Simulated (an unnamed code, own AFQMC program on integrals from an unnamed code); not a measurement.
**The germanium atom (triplet): AFQMC on the coupled-cluster ladder, cc-pVDZ**

How near does AFQMC come to the top of the ladder for the germanium atom (triplet)?

Program: unnamed code, Gaussian basis, and an in-house AFQMC program on its integrals; all values are calculated. Level of theory: cc-pVDZ, frozen cores. These are calculated values, not measurements.

The runs, in order: Full CI; PBE (unrestricted); r2SCAN (unrestricted); PBE0 (unrestricted); B3LYP (unrestricted); wB97M-V (unrestricted); CCSD(T) on UHF; B2PLYP (unrestricted); Full CI; Full CI (quintet); CCSDT(Q) on UHF; Phaseless AFQMC, CISD trial on UHF; Phaseless AFQMC, single-determinant trial on UHF; Free-projection AFQMC, CISD trial on UHF.

**1. The atom**

A free atom, in its lowest state of this spin that the program finds. No spin-orbit coupling is included. The filled d shell of Ge may be among the frozen orbitals whatever the setting's name suggests; the logs give the count.

1 atom, charge 0, spin multiplicity 3.

**2. Full CI**

in.yaml reads:

```yaml
crystal:
  periodic: [false, false, false]
  atoms:
    - {symbol: Ge, position_ang: [0.000000, 0.000000, 0.000000]}
basis:
  gaussian: {orbitals: cc-pVDZ}
magnetization: {spin_polarized: false, initial_magnetization: 2}
correlation: {method: fci, electrons: outside_noble_gas}
```

Run with:

```console
$ dft run in.yaml --threads 1 --pin off --events-out ev --progress --plain --max-ram 16896MiB --backend cuda --devices 0, --max-vram 18GiB
```

Log:

```text
Functional definition: HF
  name "HF"
  cite "Fock, Z. Phys. 61, 126 (1930) doi:10.1007/BF01340294"
  parent pbe
  exchange = exact_x
  correlation = 0
242 factors; integrals over basis functions are off by at most 3.4e-8 eV
mean field evaluation 1: about -56471.2870 eV, gradient 3.3e0 eV
mean field evaluation 2: about -56471.2870 eV, gradient 3.3e0 eV
mean field evaluation 4: about -56471.4691 eV, gradient 2.7e-1 eV
mean field evaluation 8: about -56471.4698 eV, gradient 6.6e-7 eV
mean field evaluation 16: about -56471.4698 eV, gradient 5.6e-7 eV
mean field evaluation 32: about -56471.4698 eV, gradient 5.2e-4 eV
mean field -56471.46976214 eV, -2075.2882360218 hartree, gradient 2.6e-6 eV, S^2 2.000000; 3 other end points of the search recorded, 0 dependent functions left out
14 core orbitals not correlated: weight in the atoms' cores, before any rotation towards them, 1.000 or more for the frozen orbitals, at most 0.000 for the correlated occupied ones
reference -56471.46976214 eV, -2075.2882360218 hartree; 3, 1 occupied and 10, 12 virtual orbitals, 242 factors
state -56473.11294345 eV, -2075.3486218211 hartree
Total energy: -56473.11294345 eV, -2075.3486218211 hartree
```

It took 4 s on 1 × NVIDIA H100 80GB HBM3 with 1 thread of AMD EPYC 7R13 (Zen 3), shared host.

From the report: 756 determinants, symmetry B2g.

**3. PBE (unrestricted)**

in.yaml reads:

```yaml
crystal:
  periodic: [false, false, false]
  atoms:
    - {symbol: Ge, position_ang: [0.000000, 0.000000, 0.000000]}
basis:
  gaussian: {orbitals: cc-pVDZ}
magnetization: {spin_polarized: true, initial_magnetization: 2}
hamiltonian: {xc: {name: PBE}}
output: {orbitals: {seedname: orbitals}}
```

Run with:

```console
$ dft run in.yaml --threads 1 --pin off --events-out ev --progress --plain --max-ram 5632MiB --backend cpu
```

Log:

```text
Functional definition: PBE
  name "PBE"
  cite "Perdew, Burke & Ernzerhof, Phys. Rev. Lett. 77, 3865 (1996) doi:10.1103/PhysRevLett.77.3865"
  parent pbe
  parameter kappa = 0.804
  parameter beta = 0.06672455060314922
  exchange = pbe_x(kappa = kappa, mu = beta*pi^2/3)
  correlation = pbe_c(beta = beta)
303 factors; their error is unknown
mean field evaluation 1: about -56506.3815 eV, gradient 2.7e0 eV
mean field evaluation 2: about -56506.4412 eV, gradient 5.2e-1 eV
mean field evaluation 4: about -56506.4399 eV, gradient 4.2e-2 eV
mean field evaluation 8: about -56506.4400 eV, gradient 3.8e-5 eV
mean field evaluation 16: about -56506.3658 eV, gradient 2.5e0 eV
mean field -56506.43996780 eV, -2076.5733673761 hartree, gradient 3.8e-5 eV, S^2 2.001834; 3 other end points of the search recorded, 0 dependent functions left out
reference -56506.43999202 eV, -2076.5733682662 hartree; 17, 15 occupied and 10, 12 virtual orbitals, 303 factors
Total energy: -56506.43999202 eV, -2076.5733682662 hartree
```

Wall time 0.48 s (1 thread of AMD EPYC 7R13 (Zen 3), shared host).

From the report: ⟨S²⟩ of the determinant 2.002 (pure triplet: 2.00).

**4. r2SCAN (unrestricted)**

Edit in.yaml of step 3 so:

```diff
@@ -7,3 +7,2 @@
 magnetization: {spin_polarized: true, initial_magnetization: 2}
-hamiltonian: {xc: {name: PBE}}
-output: {orbitals: {seedname: orbitals}}
+hamiltonian: {xc: {name: r2SCAN}}
```

Launched as before.

Log:

```text
Functional definition: r2SCAN
  name "r2SCAN"
  cite "Furness, Kaplan, Ning, Perdew & Sun, J. Phys. Chem. Lett. 11, 8208 (2020) doi:10.1021/acs.jpclett.0c02405"
  cite "Furness, Kaplan, Ning, Perdew & Sun, J. Phys. Chem. Lett. 11, 9248 (2020) doi:10.1021/acs.jpclett.0c03077"
  parent r2scan
  parameter k0 = 0.174
  parameter k1 = 0.065
  parameter a1 = 4.9479
  exchange = r2scan_x(k0 = k0, k1 = k1, a1 = a1)
  correlation = r2scan_c
303 factors; their error is unknown
mean field evaluation 1: about -56514.5401 eV, gradient 2.5e0 eV
mean field evaluation 2: about -56514.6111 eV, gradient 4.3e-1 eV
mean field evaluation 4: about -56514.6119 eV, gradient 7.6e-2 eV
mean field evaluation 8: about -56514.6120 eV, gradient 1.7e-4 eV
mean field evaluation 16: about -56514.6120 eV, gradient 3.9e-5 eV
mean field -56514.61197639 eV, -2076.8736831525 hartree, gradient 3.7e-6 eV, S^2 2.004413; 2 other end points of the search recorded, 0 dependent functions left out
reference -56514.61198432 eV, -2076.8736834440 hartree; 17, 15 occupied and 10, 12 virtual orbitals, 303 factors
Total energy: -56514.61198432 eV, -2076.8736834440 hartree
```

Run time: 1.1 s. Hardware: 1 thread of AMD EPYC 7R13 (Zen 3), shared host.

From the report: ⟨S²⟩ of the determinant 2.004 (pure triplet: 2.00).

**5. PBE0 (unrestricted)**

Edit in.yaml of step 4 so:

```diff
@@ -7,2 +7,3 @@
 magnetization: {spin_polarized: true, initial_magnetization: 2}
-hamiltonian: {xc: {name: r2SCAN}}
+hamiltonian: {xc: {name: PBE0}}
+output: {orbitals: {seedname: orbitals}}
```

The command is unchanged.

Log:

```text
Functional definition: PBE0
  name "PBE0"
  cite "Adamo & Barone, J. Chem. Phys. 110, 6158 (1999) doi:10.1063/1.478522"
  cite "Perdew, Burke & Ernzerhof, Phys. Rev. Lett. 77, 3865 (1996) doi:10.1103/PhysRevLett.77.3865"
  parent pbe
  parameter a = 0.25
  parameter kappa = 0.804
  parameter beta = 0.06672455060314922
  exchange = (1 - a)*pbe_x(kappa = kappa, mu = beta*pi^2/3) + a*exact_x
  correlation = pbe_c(beta = beta)
193 factors; integrals over basis functions are off by at most 7.6e-5 eV
mean field evaluation 1: about -56507.8743 eV, gradient 1.9e0 eV
mean field evaluation 2: about -56507.9138 eV, gradient 3.1e-1 eV
mean field evaluation 4: about -56507.9156 eV, gradient 6.3e-2 eV
mean field evaluation 8: about -56507.9156 eV, gradient 6.7e-5 eV
mean field -56507.91558769 eV, -2076.6275954066 hartree, gradient 2.6e-6 eV, S^2 2.002923; 0 other end points of the search recorded, 0 dependent functions left out
reference -56507.91560584 eV, -2076.6275960739 hartree; 17, 15 occupied and 10, 12 virtual orbitals, 193 factors
Total energy: -56507.91560584 eV, -2076.6275960739 hartree
```

Run time: 0.3 s. Hardware: 1 thread of AMD EPYC 7R13 (Zen 3), shared host.

From the report: ⟨S²⟩ of the determinant 2.003 (pure triplet: 2.00).

**6. B3LYP (unrestricted)**

Edit in.yaml of step 5 so:

```diff
@@ -7,3 +7,2 @@
 magnetization: {spin_polarized: true, initial_magnetization: 2}
-hamiltonian: {xc: {name: PBE0}}
-output: {orbitals: {seedname: orbitals}}
+hamiltonian: {xc: {name: B3LYP}}
```

Same command.

Log:

```text
Functional definition: B3LYP
  name "B3LYP"
  cite "Stephens, Devlin, Chabalowski & Frisch, J. Phys. Chem. 98, 11623 (1994) doi:10.1021/j100096a001"
  cite "Becke, Phys. Rev. A 38, 3098 (1988) doi:10.1103/PhysRevA.38.3098"
  cite "Lee, Yang & Parr, Phys. Rev. B 37, 785 (1988) doi:10.1103/PhysRevB.37.785"
  cite "Vosko, Wilk & Nusair, Can. J. Phys. 58, 1200 (1980) doi:10.1139/p80-159"
  parameter a0 = 0.2
  parameter ax = 0.72
  parameter ac = 0.81
  exchange = (1 - a0 - ax)*slater_x + ax*b88_x + a0*exact_x
  correlation = (1 - ac)*vwn_rpa_c + ac*lyp_c
193 factors; integrals over basis functions are off by at most 7.6e-5 eV
mean field evaluation 1: about -56516.2993 eV, gradient 2.0e0 eV
mean field evaluation 2: about -56516.3385 eV, gradient 2.9e-1 eV
mean field evaluation 4: about -56516.3396 eV, gradient 1.3e-1 eV
mean field evaluation 8: about -56516.3397 eV, gradient 2.1e-5 eV
mean field evaluation 16: about -56516.2666 eV, gradient 2.5e0 eV
mean field -56516.33974557 eV, -2076.9371774988 hartree, gradient 2.1e-5 eV, S^2 2.001921; 1 other end points of the search recorded, 0 dependent functions left out
reference -56516.33989030 eV, -2076.9371828176 hartree; 17, 15 occupied and 10, 12 virtual orbitals, 193 factors
Total energy: -56516.33989030 eV, -2076.9371828176 hartree
```

Run time: 0.42 s. Hardware: 1 thread of AMD EPYC 7R13 (Zen 3), shared host.

From the report: ⟨S²⟩ of the determinant 2.002 (pure triplet: 2.00).

**7. wB97M-V (unrestricted)**

Edit in.yaml of step 6 so:

```diff
@@ -7,2 +7,3 @@
 magnetization: {spin_polarized: true, initial_magnetization: 2}
-hamiltonian: {xc: {name: B3LYP}}
+hamiltonian: {xc: {name: wB97M-V}}
+output: {orbitals: {seedname: orbitals}}
```

Same command.

Log:

```text
Functional definition: wB97M-V
  name "wB97M-V"
  cite "Mardirossian & Head-Gordon, J. Chem. Phys. 144, 214110 (2016) doi:10.1063/1.4952647"
  cite "Becke, J. Chem. Phys. 107, 8554 (1997) doi:10.1063/1.475007"
  cite "Vydrov & Van Voorhis, J. Chem. Phys. 133, 244103 (2010) doi:10.1063/1.3521275"
  # Of w^i u^j: cxij and so on, Table III.
  parameter omega = 0.3/bohr
  parameter cx = 0.15
  parameter cx01 = 1.007
  parameter cx10 = 0.259
  parameter css00 = 0.443
  parameter css04 = -1.437
  parameter css10 = -4.535
  parameter css20 = -3.390
  parameter css43 = 4.278
  parameter cos00 = 1.000
  parameter cos10 = 1.358
  parameter cos20 = 2.924
  parameter cos21 = -8.812
  parameter cos60 = -1.390
  parameter cos61 = 9.142
  parameter b = 6.0
  parameter c = 0.01
  gx(w, u) = 1 - cx + cx01*u + cx10*w
  gss(w, u) = css00 + css04*u^4 + css10*w + css20*w^2 + css43*w^4*u^3
  gos(w, u) = cos00 + cos10*w + (cos20 + cos21*u)*w^2 + (cos60 + cos61*u)*w^6
  exchange = spin_sum(e_x_unif_sr(omega)*gx(b97_w, b97_u_x)) + cx*exact_x_sr(omega) + exact_x_lr(omega)
  correlation = spin_sum(e_c_pw_mod_same_spin*gss(b97_w, b97_u_same))
      + integral(e_c_pw_mod_opposite_spin*gos(b97_w_opposite, b97_u_opposite)) + vv10(b, c)
193 factors; integrals over basis functions are off by at most 7.6e-5 eV
55 factors; integrals over basis functions are off by at most 5.2e-5 eV
mean field evaluation 1: about -56511.9991 eV, gradient 2.0e0 eV
mean field evaluation 2: about -56512.0467 eV, gradient 5.6e-1 eV
mean field evaluation 4: about -56512.0504 eV, gradient 1.3e-1 eV
mean field evaluation 8: about -56512.0505 eV, gradient 1.2e-4 eV
mean field -56512.05048144 eV, -2076.7795499495 hartree, gradient 9.6e-6 eV, S^2 2.002292; 0 other end points of the search recorded, 0 dependent functions left out
reference -56512.05050324 eV, -2076.7795507505 hartree; 17, 15 occupied and 10, 12 virtual orbitals, 193 factors
Total energy: -56512.05050324 eV, -2076.7795507505 hartree
```

It took 1 s on 1 thread of AMD EPYC 7R13 (Zen 3), shared host.

From the report: ⟨S²⟩ of the determinant 2.002 (pure triplet: 2.00).

**8. CCSD(T) on UHF**

in.yaml reads:

```yaml
crystal:
  periodic: [false, false, false]
  atoms:
    - {symbol: Ge, position_ang: [0.000000, 0.000000, 0.000000]}
basis:
  gaussian: {orbitals: cc-pVDZ}
magnetization: {spin_polarized: true, initial_magnetization: 2}
correlation: {method: ccsd_t, electrons: outside_noble_gas, hamiltonian_folder: ham}
```

Run with:

```console
$ dft run in.yaml --threads 1 --pin off --events-out ev --progress --plain --max-ram 16896MiB --backend cuda --devices 0, --max-vram 18GiB
```

Log:

```text
Functional definition: HF
  name "HF"
  cite "Fock, Z. Phys. 61, 126 (1930) doi:10.1007/BF01340294"
  parent pbe
  exchange = exact_x
  correlation = 0
193 factors; integrals over basis functions are off by at most 7.6e-5 eV
mean field evaluation 1: about -56471.3870 eV, gradient 3.6e0 eV
mean field evaluation 2: about -56471.3873 eV, gradient 3.6e0 eV
mean field evaluation 4: about -56471.5627 eV, gradient 1.1e-1 eV
mean field evaluation 8: about -56471.5629 eV, gradient 9.8e-6 eV
mean field evaluation 16: about -56471.5629 eV, gradient 4.3e-5 eV
mean field evaluation 32: about -56471.5629 eV, gradient 1.5e-1 eV
mean field -56471.56285889 eV, -2075.2916572641 hartree, gradient 9.8e-6 eV, S^2 2.008890; 4 other end points of the search recorded, 0 dependent functions left out
14 core orbitals not correlated: weight in the atoms' cores, before any rotation towards them, 1.000 or more for the frozen orbitals, at most 0.000 for the correlated occupied ones
reference -56471.56285889 eV, -2075.2916572641 hartree; 3, 1 occupied and 10, 12 virtual orbitals, 193 factors
second order -1.09300058 eV of doubles, -0.00000000 eV of singles
cycle   1  -1.39609290 eV  change   -3.0e-1 eV  update   5.0e-2
cycle   2  -1.52493087 eV  change   -1.3e-1 eV  update   1.8e-2
cycle   3  -1.53019519 eV  change   -5.3e-3 eV  update   4.1e-3
cycle   4  -1.53217384 eV  change   -2.0e-3 eV  update   6.7e-4
cycle   5  -1.53146806 eV  change    7.1e-4 eV  update   1.1e-4
cycle   6  -1.53169609 eV  change   -2.3e-4 eV  update   2.5e-5
cycle   7  -1.53164685 eV  change    4.9e-5 eV  update   5.5e-6
cycle   8  -1.53165497 eV  change   -8.1e-6 eV  update   9.3e-7
cycle   9  -1.53165392 eV  change    1.0e-6 eV  update   1.2e-7
perturbative correction -0.01941283 eV, -0.0007134084 hartree
Total energy: -56473.11392565 eV, -2075.3486579160 hartree
```

Run time: 3.4 s. Hardware: 1 × NVIDIA H100 80GB HBM3 with 1 thread of AMD EPYC 7R13 (Zen 3), shared host.

From the report: ⟨S²⟩ of the determinant 2.009 (pure triplet: 2.00); correlation -1.5511 eV; T1 0.008; largest double amplitude 0.10.

This run also writes the integrals to the folder ham.

**9. B2PLYP (unrestricted)**

in.yaml reads:

```yaml
crystal:
  periodic: [false, false, false]
  atoms:
    - {symbol: Ge, position_ang: [0.000000, 0.000000, 0.000000]}
basis:
  gaussian: {orbitals: cc-pVDZ}
magnetization: {spin_polarized: true, initial_magnetization: 2}
hamiltonian: {xc: {name: B2PLYP}}
correlation: {electrons: outside_noble_gas}
```

Run with:

```console
$ dft run in.yaml --threads 1 --pin off --events-out ev --progress --plain --max-ram 5632MiB --backend cpu
```

Log:

```text
Functional definition: B2PLYP
  name "B2PLYP"
  cite "Grimme, J. Chem. Phys. 124, 034108 (2006) doi:10.1063/1.2148954"
  cite "Becke, Phys. Rev. A 38, 3098 (1988) doi:10.1103/PhysRevA.38.3098"
  cite "Lee, Yang & Parr, Phys. Rev. B 37, 785 (1988) doi:10.1103/PhysRevB.37.785"
  parameter a = 0.53
  parameter c = 0.27
  exchange = (1 - a)*b88_x + a*exact_x
  correlation = (1 - c)*lyp_c + c*(mp2_os + mp2_ss)
193 factors; integrals over basis functions are off by at most 7.6e-5 eV
mean field evaluation 1: about -56503.3781 eV, gradient 2.2e0 eV
mean field evaluation 2: about -56503.3782 eV, gradient 2.2e0 eV
mean field evaluation 4: about -56503.4391 eV, gradient 4.1e-2 eV
mean field evaluation 8: about -56503.4391 eV, gradient 8.9e-5 eV
mean field -56503.43911911 eV, -2076.4630882207 hartree, gradient 9.7e-7 eV, S^2 2.003937; 0 other end points of the search recorded, 0 dependent functions left out
14 core orbitals not correlated: weight in the atoms' cores, before any rotation towards them, 1.000 or more for the frozen orbitals, at most 0.000 for the correlated occupied ones
reference -56503.43921035 eV, -2076.4630915735 hartree; 3, 1 occupied and 10, 12 virtual orbitals, 193 factors
second order -1.39243979 eV of doubles, -0.00000000 eV of singles
Total energy: -56503.81516909 eV, -2076.4769078025 hartree
```

Run time: 0.33 s. Hardware: 1 thread of AMD EPYC 7R13 (Zen 3), shared host.

From the report: ⟨S²⟩ of the determinant 2.004 (pure triplet: 2.00).

**10. Full CI**

in.yaml reads:

```yaml
hamiltonian:
  integrals:
    folder: ../ham
correlation: {method: fci}
```

Run with:

```console
$ dft run in.yaml --threads 1 --pin off --events-out ev --progress --plain --max-ram 16896MiB --backend cuda --devices 0, --max-vram 18GiB
```

Log:

```text
Functional definition: HF
  name "HF"
  cite "Fock, Z. Phys. 61, 126 (1930) doi:10.1007/BF01340294"
  parent pbe
  exchange = exact_x
  correlation = 0
reference -56471.56285889 eV, -2075.2916572641 hartree; 3, 1 occupied and 10, 12 virtual orbitals, 193 factors
state -56473.12215369 eV, -2075.3489602909 hartree
Total energy: -56473.12215369 eV, -2075.3489602909 hartree
```

It took 1.4 s on 1 × NVIDIA H100 80GB HBM3 with 1 thread of AMD EPYC 7R13 (Zen 3), shared host.

From the report: 471 determinants.

**11. Full CI (quintet)**

in.yaml reads:

```yaml
crystal:
  periodic: [false, false, false]
  atoms:
    - {symbol: Ge, position_ang: [0.000000, 0.000000, 0.000000]}
basis:
  gaussian: {orbitals: cc-pVDZ}
magnetization: {spin_polarized: false, initial_magnetization: 4}
correlation: {method: fci, electrons: outside_noble_gas}
```

Launched as before.

Log:

```text
Functional definition: HF
  name "HF"
  cite "Fock, Z. Phys. 61, 126 (1930) doi:10.1007/BF01340294"
  parent pbe
  exchange = exact_x
  correlation = 0
242 factors; integrals over basis functions are off by at most 3.4e-8 eV
mean field evaluation 1: about -56467.3898 eV, gradient 8.4e0 eV
mean field evaluation 2: about -56467.3899 eV, gradient 8.4e0 eV
mean field evaluation 4: about -56468.3015 eV, gradient 3.5e-1 eV
mean field evaluation 8: about -56468.3050 eV, gradient 1.6e-6 eV
mean field -56468.30504973 eV, -2075.1719349857 hartree, gradient 2.3e-6 eV, S^2 6.000000; 0 other end points of the search recorded, 0 dependent functions left out
mean field evaluation 16: about -56468.3518 eV, gradient 1.1e-1 eV
14 core orbitals not correlated: weight in the atoms' cores, before any rotation towards them, 1.000 or more for the frozen orbitals, at most 0.000 for the correlated occupied ones
reference -56468.30504973 eV, -2075.1719349857 hartree; 4, 0 occupied and 9, 13 virtual orbitals, 242 factors
state -56468.83495581 eV, -2075.1914086748 hartree
Total energy: -56468.83495581 eV, -2075.1914086748 hartree
```

It took 2.3 s on 1 × NVIDIA H100 80GB HBM3 with 1 thread of AMD EPYC 7R13 (Zen 3), shared host.

From the report: 104 determinants, symmetry Au.

**12. CCSDT(Q) on UHF**

in.yaml reads:

```yaml
crystal:
  periodic: [false, false, false]
  atoms:
    - {symbol: Ge, position_ang: [0.000000, 0.000000, 0.000000]}
basis:
  gaussian: {orbitals: cc-pVDZ}
magnetization: {spin_polarized: true, initial_magnetization: 2}
correlation: {method: ccsdt_q, electrons: outside_noble_gas}
```

Same command.

Log:

```text
Functional definition: HF
  name "HF"
  cite "Fock, Z. Phys. 61, 126 (1930) doi:10.1007/BF01340294"
  parent pbe
  exchange = exact_x
  correlation = 0
242 factors; integrals over basis functions are off by at most 3.4e-8 eV
mean field evaluation 1: about -56471.3865 eV, gradient 3.6e0 eV
mean field evaluation 2: about -56471.3871 eV, gradient 3.6e0 eV
mean field evaluation 4: about -56471.5627 eV, gradient 1.1e-1 eV
mean field evaluation 8: about -56471.5629 eV, gradient 1.5e-6 eV
mean field evaluation 16: about -56471.5629 eV, gradient 4.0e-3 eV
mean field evaluation 32: about -56471.5629 eV, gradient 4.0e-4 eV
mean field evaluation 64: about -56471.5629 eV, gradient 2.1e-4 eV
mean field -56471.56286381 eV, -2075.2916574448 hartree, gradient 1.6e-6 eV, S^2 2.008890; 4 other end points of the search recorded, 0 dependent functions left out
14 core orbitals not correlated: weight in the atoms' cores, before any rotation towards them, 1.000 or more for the frozen orbitals, at most 0.000 for the correlated occupied ones
reference -56471.56286381 eV, -2075.2916574448 hartree; 3, 1 occupied and 10, 12 virtual orbitals, 242 factors
second order -1.09300715 eV of doubles, -0.00000000 eV of singles
cycle   1  -1.39610149 eV  change   -3.0e-1 eV  update   5.1e-2
cycle   2  -1.54672433 eV  change   -1.5e-1 eV  update   2.1e-2
cycle   3  -1.55857707 eV  change   -1.2e-2 eV  update   4.3e-3
cycle   4  -1.55887956 eV  change   -3.0e-4 eV  update   7.4e-4
cycle   5  -1.55811315 eV  change    7.7e-4 eV  update   1.4e-4
cycle   6  -1.55835812 eV  change   -2.4e-4 eV  update   3.3e-5
cycle   7  -1.55831421 eV  change    4.4e-5 eV  update   8.4e-6
cycle   8  -1.55832851 eV  change   -1.4e-5 eV  update   2.5e-6
cycle   9  -1.55832418 eV  change    4.3e-6 eV  update   8.1e-7
cycle  10  -1.55832491 eV  change   -7.3e-7 eV  update   1.1e-7
cycle  11  -1.55832491 eV  change   4.7e-10 eV  update   2.0e-8
perturbative correction -0.00068844 eV, -0.0000252996 hartree
Total energy: -56473.12187716 eV, -2075.3489501287 hartree
```

Run time: 3.4 s. Hardware: 1 × NVIDIA H100 80GB HBM3 with 1 thread of AMD EPYC 7R13 (Zen 3), shared host.

From the report: ⟨S²⟩ of the determinant 2.009 (pure triplet: 2.00); correlation -1.5590 eV; T1 0.008; largest double amplitude 0.10.

(Part 1 of 2 ends here.)
